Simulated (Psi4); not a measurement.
# HI (hydrogen iodide), step by step

Wanted: a geometry optimisation (r2SCAN-3c/def2-mTZVPP), then vibrational wavenumbers of HI (hydrogen iodide). 

The results are computed with Psi4 1.11.

**What was measured.**

From NIST CCCBDB, for the gas: dipole moment 0.45 D.

From Huber and Herzberg, Constants of Diatomic Molecules, for the gas: bond length 1.60916 Å.

How close the calculation comes is told below.

**1. Starting point**

HI has 2 atoms, charge 0, and is taken as a singlet. SMILES: `I`. Geometry: relaxed at PBE0-D4/def2-TZVP. The run starts from this shape.

Bond lengths: I1–H2 1.610 Å.

**2. A geometry optimisation at r2SCAN-3c/def2-mTZVPP (density fitting, core potential) (run 1)**

input.dat reads:

```
memory 1.6 GB

molecule mol {
  I
  H 1 r2

  r2 = 1.609958
  units angstrom
  symmetry c1
}

set {
  geom_maxiter 60
}

result, w = opt("r2scan-3c", return_wfn=True)
print_variables()
```

Started as:

```
$ psi4 -n 1 input.dat output.dat
```

output.dat:

```text
[...]
    !!!  WARNING: ECP capability is in beta. Please check occupations closely.  !!!
[...]
  Running in c1 symmetry.
[...]
  Nuclear repulsion =    8.217251795854303
[...]
  Multiplicity = 1
[...]
  Nalpha       = 13
  Nbeta        = 13
[...]
    Number of basis functions: 41
[...]
   @DF-RKS iter   1:  -297.89890828963996   -2.05806e+00   2.37103e-02 ADIIS/DIIS
[...]
    !!!  WARNING: ECP capability is in beta. Please check occupations closely.  !!!
[...]
   @DF-RKS iter   5:  -298.33095523280360   -5.74119e-12   9.88278e-09 DIIS
[...]
    Orbital Energies [Eh]
    ---------------------
    Doubly Occupied:
       1A     -6.829211     2A     -4.847296     3A     -4.831599
       4A     -4.831599     5A     -1.883883     6A     -1.878350
       7A     -1.878350     8A     -1.865430     9A     -1.865430
      10A     -0.683525    11A     -0.393929    12A     -0.258885
      13A     -0.258885
[...]
  @DF-RKS Final Energy:  -298.33095523280360
   => Energetics <=
    Nuclear Repulsion Energy =              8.2077160182373170
    One-Electron Energy =                -534.2653224396545966
    Two-Electron Energy =                 250.3926214366846352
    DFT Exchange-Correlation Energy =     -22.6677736716493996
    Empirical Dispersion Energy =           0.0018034235784440
    VV10 Nonlocal Energy =                  0.0000000000000000
    Total Energy =                       -298.3309552328036034
[...]
 Multipole Moments:
 ------------------------------------------------------------------------------------
     Multipole            Electronic (a.u.)      Nuclear  (a.u.)        Total (a.u.)
 ------------------------------------------------------------------------------------
 L = 1.  Multiply by 2.5417464519 to convert [e a0] to [Debye]
 Dipole X            :          0.0000000            0.0000000            0.0000000
 Dipole Y            :         -0.0000000            0.0000000           -0.0000000
 Dipole Z            :         -2.2252748            2.4219441            0.1966693
 Magnitude           :                                                    0.1966693
[...]
  -Total Gradient:
     Atom            X                  Y                   Z
    ------   -----------------  -----------------  -----------------
       1        0.000000000001     0.000000000000     0.000240560459
       2       -0.000000000001    -0.000000000000     0.000244012022
[...]
    Final optimized geometry and variables:
    Molecular point group: c1
    Full point group: C_inf_v
    Geometry (in Angstrom), charge = 0, multiplicity = 1:
    I
    H             1          r2
    r2        =    1.6118284596
  Variable Map:
  ----------------------------------------------------------------------------
  "CURRENT ENERGY"                        =>    -298.330955232804
  "CURRENT REFERENCE ENERGY"              =>    -298.330955232804
  "DD SOLVATION ENERGY"                   =>       0.000000000000
  "DFT FUNCTIONAL TOTAL ENERGY"           =>    -298.332758656382
[...]
```

Standard output:

```text
Optimizer: Optimization complete!
```

Wall time 9.3 s (1 thread of Intel Xeon 6975P-C (Granite Rapids), shared host); peak memory 0.34 GiB.

Step by step:

| step | energy from the first frame kept (eV) | largest force (eV/Å) |
| --- | --- | --- |
| 0 | 0.0000 | 0.0487 |
| 1 | 0.0000 | 0.0325 |
| 2 | 0.0000 | 0.0125 |

After the run. Bond lengths: I1–H2 1.612 Å.

**3. The harmonic vibrations at r2SCAN-3c/def2-mTZVPP (density fitting, core potential) (run 2)**

calc.inp reads:

```
memory 1.6 GB

molecule {
  0 1
  I
  H 1 R2

  R2 = 1.611828
}

set {
  reference                  rks
  t                          400.0
  rotational_symmetry_number 1
}

e_tot, wfn = freq('r2scan-3c', return_wfn=True)
```

Started as:

```
$ psi4 -i calc.inp -o calc.out -n 1
```

calc.out:

```text
[...]
    !!!  WARNING: ECP capability is in beta. Please check occupations closely.  !!!
[...]
  Running in c2v symmetry.
[...]
  Nuclear repulsion =    8.207718358751677
[...]
  Multiplicity = 1
[...]
  Nalpha       = 13
  Nbeta        = 13
[...]
    Number of basis functions: 41
[...]
   @DF-RKS iter   1:  -297.89831106738802   -2.05795e+00   4.06970e-02 DIIS/ADIIS
[...]
  Running in cs symmetry.
[...]
   @DF-RKS iter   9:  -298.33095523204372   -2.27374e-12   4.02358e-09 DIIS
[...]
    Orbital Energies [Eh]
    ---------------------
    Doubly Occupied:
       1Ap    -6.829211     2Ap    -4.847296     3Ap    -4.831599
       1App   -4.831599     4Ap    -1.883883     5Ap    -1.878350
       2App   -1.878350     3App   -1.865430     6Ap    -1.865430
       7Ap    -0.683525     8Ap    -0.393928     9Ap    -0.258885
       4App   -0.258885
[...]
  @DF-RKS Final Energy:  -298.33095523204372
   => Energetics <=
    Nuclear Repulsion Energy =              8.2077072989666657
    One-Electron Energy =                -534.2653015679388773
    Two-Electron Energy =                 250.3926085861777437
    DFT Exchange-Correlation Energy =     -22.6677729727272883
    Empirical Dispersion Energy =           0.0018034234780890
    VV10 Nonlocal Energy =                  0.0000000000000000
    Total Energy =                       -298.3309552320437206
[...]
 Multipole Moments:
 ------------------------------------------------------------------------------------
     Multipole            Electronic (a.u.)      Nuclear  (a.u.)        Total (a.u.)
 ------------------------------------------------------------------------------------
 L = 1.  Multiply by 2.5417464519 to convert [e a0] to [Debye]
 Dipole X            :          0.0000000            0.0000000            0.0000000
 Dipole Y            :         -0.0036531            0.0039760            0.0003228
 Dipole Z            :         -2.2252746            2.4219434            0.1966688
 Magnitude           :                                                    0.1966690
[...]
  -Total Gradient:
     Atom            X                  Y                   Z
    ------   -----------------  -----------------  -----------------
       1        0.000000000000     0.000000393621     0.000239914163
       2        0.000000000000     0.000000401857     0.000244656279
[...]
  ==> Harmonic Vibrational Analysis <==
[...]
  Freq [cm^-1]                2291.1944
[...]
  IR activ [km/mol]             0.0927
[...]
  Total E_0, Enthalpy at 0 [K]                                                         -298.32573551 [Eh]
[...]
  Total H, Enthalpy at  400.00 [K]                                                     -298.32129922 [Eh]
[...]
  Total G, Gibbs energy at  400.00 [K]                                                 -298.35404497 [Eh]
[...]
```

Wall time 15 s (1 thread of Intel Xeon 6975P-C (Granite Rapids), shared host); peak memory 0.34 GiB.

**4. Summary of results**

| quantity | value |
| --- | --- |
| run 1, r2SCAN-3c/def2-mTZVPP: total energy at the end | -298.33096 Eh |
| run 1, r2SCAN-3c/def2-mTZVPP: dipole moment | 0.50 D |
| run 1, r2SCAN-3c/def2-mTZVPP: HOMO energy | -7.04 eV |
| run 1, r2SCAN-3c/def2-mTZVPP: LUMO energy | -1.21 eV |
| run 1, r2SCAN-3c/def2-mTZVPP: HOMO–LUMO gap | 5.83 eV |
| run 1, r2SCAN-3c/def2-mTZVPP: bond length | 1.612 Å |
| run 2, r2SCAN-3c/def2-mTZVPP: harmonic wavenumber | 2291 cm⁻¹ |
| run 2, r2SCAN-3c/def2-mTZVPP: zero-point energy | 13.7 kJ/mol |
| run 2, r2SCAN-3c/def2-mTZVPP: ideal-gas entropy at 400 K (symmetry number 1 as used) | 51.4 cal/(mol K) |

**Reading.** The optimisation (run 1, r2SCAN-3c/def2-mTZVPP) took 3 steps and changed the energy by -0.000 eV. Experiment gives 0.45 D for the dipole moment (NIST CCCBDB), so the computed value is 0.05 D (11 %) too high. Experiment gives 1.609 Å for the bond length (Huber and Herzberg, Constants of Diatomic Molecules), so the computed value is 0.003 Å (0.2 %) too high. The one mode (run 2, r2SCAN-3c/def2-mTZVPP) is real, so the shape is a minimum at this level.
